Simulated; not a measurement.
# CH8AlNSi: reading failed and doubtful runs

Aim: try 3 inputs for CH8AlNSi as typed, read how each ends, and find what has to change.

Computed with an electronic-structure code, Gaussian basis. Level: the settings change from run to run.

## Step 1: The geometry

The geometry comes from an earlier relaxation with PBE0-D4 in a triple-zeta def2 set; it is a stationary point, not always the lowest conformer.

SMILES `[CH3][Al]([NH2])[SiH3]`, 12 atoms, charge 0, spin multiplicity 1.

Atoms are counted from 1 here; the program's logs count them from 0.

Bond lengths: C1–Al2 1.952 Å, C1–H5 1.095 Å, C1–H6 1.093 Å, C1–H7 1.095 Å, Al2–N3 1.771 Å, Al2–Si4 2.455 Å, N3–H8 1.007 Å, N3–H9 1.008 Å, Si4–H10 1.493 Å, Si4–H11 1.493 Å, Si4–H12 1.493 Å. Angles: Al2–C1–H5 111.1°, Al2–C1–H6 112.4°, Al2–C1–H7 111.1°, H5–C1–H6 107.8°, H5–C1–H7 106.5°, H6–C1–H7 107.8°, C1–Al2–N3 119.6°, C1–Al2–Si4 124.3°, N3–Al2–Si4 116.1°, Al2–N3–H8 124.5°, Al2–N3–H9 125.4°, H8–N3–H9 110.1°, Al2–Si4–H10 111.9°, Al2–Si4–H11 112.0°, Al2–Si4–H12 112.6°, H10–Si4–H11 106.2°, H10–Si4–H12 106.8°, H11–Si4–H12 106.8°.

As a file:

```
C    -1.0069    1.7555    0.1066
Al   -0.0474    0.0698    0.3229
N     0.2613   -0.5592    1.9495
Si    0.7945   -1.2924   -1.5386
H    -1.9245    1.6146   -0.4736
H    -1.2837    2.2025    1.0651
H    -0.4021    2.4858   -0.4404
H     0.7468   -1.4195    2.1462
H    -0.0171   -0.1141    2.8098
H     1.7839   -0.5470   -2.3724
H    -0.2995   -1.7116   -2.4645
H     1.4715   -2.5397   -1.0765
```

## Step 2: Input 1

The input, in.yaml:

```yaml
crystal:
  periodic: [false, false, false]
  atoms:
    - {symbol: C, position_ang: [-1.902732, 3.317365, 0.201378]}
    - {symbol: Al, position_ang: [-0.089478, 0.131969, 0.610127]}
    - {symbol: N, position_ang: [0.493725, -1.056676, 3.684072]}
    - {symbol: Si, position_ang: [1.501306, -2.442232, -2.907594]}
    - {symbol: H, position_ang: [-3.636715, 3.051110, -0.895028]}
    - {symbol: H, position_ang: [-2.425873, 4.162150, 2.012774]}
    - {symbol: H, position_ang: [-0.759792, 4.697447, -0.832278]}
    - {symbol: H, position_ang: [1.411330, -2.682489, 4.055719]}
    - {symbol: H, position_ang: [-0.032296, -0.215608, 5.309724]}
    - {symbol: H, position_ang: [3.371158, -1.033693, -4.483148]}
    - {symbol: H, position_ang: [-0.566011, -3.234414, -4.657165]}
    - {symbol: H, position_ang: [2.780698, -4.799246, -2.034332]}
basis:
  gaussian: {orbitals: aug-cc-pVDZ}
hamiltonian: {xc: {name: SPW92}}
```

Started as:

```
dft run in.yaml --threads 4 --pin off --events-out ev --progress --plain --max-ram 10444MiB
```

Log:

```text
Functional definition: SPW92
  name "SPW92"
  cite "Dirac, Proc. Camb. Phil. Soc. 26, 376 (1930) doi:10.1017/S0305004100016108"
  cite "Slater, Phys. Rev. 81, 385 (1951) doi:10.1103/PhysRev.81.385"
  cite "Perdew & Wang, Phys. Rev. B 45, 13244 (1992) doi:10.1103/PhysRevB.45.13244"
  exchange = slater_x
  correlation = pw_c
1643 factors; their error is unknown
mean field evaluation 1: about -16975.4039 eV, gradient 1.1e2 eV
mean field evaluation 2: about -16395.5291 eV, gradient 1.9e2 eV
mean field evaluation 4: about -16660.1881 eV, gradient 1.1e2 eV
mean field evaluation 8: about -17011.0573 eV, gradient 1.9e1 eV
mean field evaluation 16: about -17014.3011 eV, gradient 2.4e-1 eV
mean field evaluation 32: about -17009.0958 eV, gradient 1.9e1 eV
mean field evaluation 64: about -17009.5609 eV, gradient 9.4e0 eV
mean field evaluation 96: about -17014.0805 eV, gradient 2.3e0 eV
mean field -17014.30192982 eV, -625.2640632130 hartree, gradient 2.4e-5 eV, S^2 0.000000; 4 other end points of the search recorded, 0 dependent functions left out
reference -17014.30207999 eV, -625.2640687313 hartree; 24, 24 occupied and 148, 148 virtual orbitals, 1643 factors
Total energy: -17014.30207999 eV, -625.2640687313 hartree
```

Run time: 5.5 s. Hardware: 4 threads of Arm Neoverse V1, shared host.

**Diagnosis.** The run converged, but a converged run isn't a right one. The coordinates are in bohr but typed as ångström. The shortest distance is 1.90 Å (N3–H8), against 1.01 Å in the relaxed molecule. Its energy is no property of the relaxed molecule. Cure: take the coordinates from the file in ångström.

## Step 3: Input 2

The input, in.yaml:

```yaml
crystal:
  periodic: [false, false, false]
  atoms:
    - {symbol: C, position_ang: [-1.006882, 1.755473, 0.106565]}
    - {symbol: Al, position_ang: [-0.047350, 0.069835, 0.322865]}
    - {symbol: N, position_ang: [0.261268, -0.559169, 1.949526]}
    - {symbol: Si, position_ang: [0.794457, -1.292373, -1.538632]}
    - {symbol: H, position_ang: [-1.924466, 1.614577, -0.473628]}
    - {symbol: H, position_ang: [-1.283716, 2.202514, 1.065114]}
    - {symbol: H, position_ang: [-0.402064, 2.485781, -0.440422]}
    - {symbol: H, position_ang: [0.746844, -1.419511, 2.146193]}
    - {symbol: H, position_ang: [-0.017090, -0.114095, 2.809784]}
    - {symbol: H, position_ang: [1.783939, -0.547006, -2.372379]}
    - {symbol: H, position_ang: [-0.299520, -1.711577, -2.464465]}
    - {symbol: H, position_ang: [1.471481, -2.539651, -1.076522]}
basis:
  gaussian: {orbitals: STO-3G, final_grid: {core_spheres: 8, valence_spheres: 7, degree: 23}}
total_charge: 1
magnetization: {spin_polarized: true, initial_magnetization: 1}
hamiltonian: {xc: {name: HF}}
correlation: {method: mp2, frozen_orbitals: {C: 0}}
accuracy: high
output: {forces: true}
```

Launched as before.

Log:

```text
Functional definition: HF
  name "HF"
  cite "Fock, Z. Phys. 61, 126 (1930) doi:10.1007/BF01340294"
  parent pbe
  exchange = exact_x
  correlation = 0
Error: "frozen_orbitals" has no count for Al
```

It took 0.05 s on 4 threads of Arm Neoverse V1, shared host.

What is wrong: The program refused the input. Frozen orbitals are typed for one element alone, and the program wants a count for each. It also asks for charge 1 and multiplicity 2, another species or state than the molecule above. Fix: leave frozen_orbitals out, or give every element a count that its core really has, and set charge and spin to those of the species named.

## Step 4: Input 3

The input, in.yaml:

```yaml
crystal:
  periodic: [false, false, false]
  atoms:
    - {symbol: C, position_ang: [-1.006882, 1.755473, 0.106565]}
    - {symbol: Al, position_ang: [-0.047350, 0.069835, 0.322865]}
    - {symbol: N, position_ang: [0.261268, -0.559169, 1.949526]}
    - {symbol: Si, position_ang: [0.794457, -1.292373, -1.538632]}
    - {symbol: H, position_ang: [-1.924466, 1.614577, -0.473628]}
    - {symbol: H, position_ang: [-1.283716, 2.202514, 1.065114]}
    - {symbol: H, position_ang: [-0.402064, 2.485781, -0.440422]}
    - {symbol: H, position_ang: [0.746844, -1.419511, 2.146193]}
    - {symbol: H, position_ang: [-0.017090, -0.114095, 2.809784]}
    - {symbol: H, position_ang: [1.783939, -0.547006, -2.372379]}
    - {symbol: H, position_ang: [-0.299520, -1.711577, -2.464465]}
    - {symbol: H, position_ang: [1.471481, -2.539651, -1.076522]}
basis:
  gaussian: {orbitals: LANL2DZ, point_charges: [{charge: -1.00, position_ang: [4.701, 0.746, 0.210]}]}
hamiltonian: {xc: {name: SVWN5}}
```

Launched as before.

Log:

```text
Error: <dir> can't be read: No such file or directory (os error 2)
```

Wall time 0.05 s (4 threads of Arm Neoverse V1, shared host).

**Diagnosis.** Nothing was computed: the input was turned down at the start. It says: «<dir> can't be read: No such file or directory (os error 2)» The basis set isn't in the library under that name. The cure: choose a basis that the program's library holds for every element.

## Step 5: Summary

```
input              level      ended                                                                                    cause    time
    1  SPW92/aug-cc-pVDZ  converged                                        the coordinates are in bohr but typed as ångström   5.5 s
    2         MP2/STO-3G    refused  frozen orbitals are typed for one element alone, and the program wants a count for each  0.05 s
    3      SVWN5/LANL2DZ    refused                                       the basis set isn't in the library under that name  0.05 s
```

In words: 1 converged, 2 refused. A refusal costs next to no computing time. The dangerous case is the input that converges on a wrong geometry, charge, spin, basis or grid: often only a look at the input shows it.
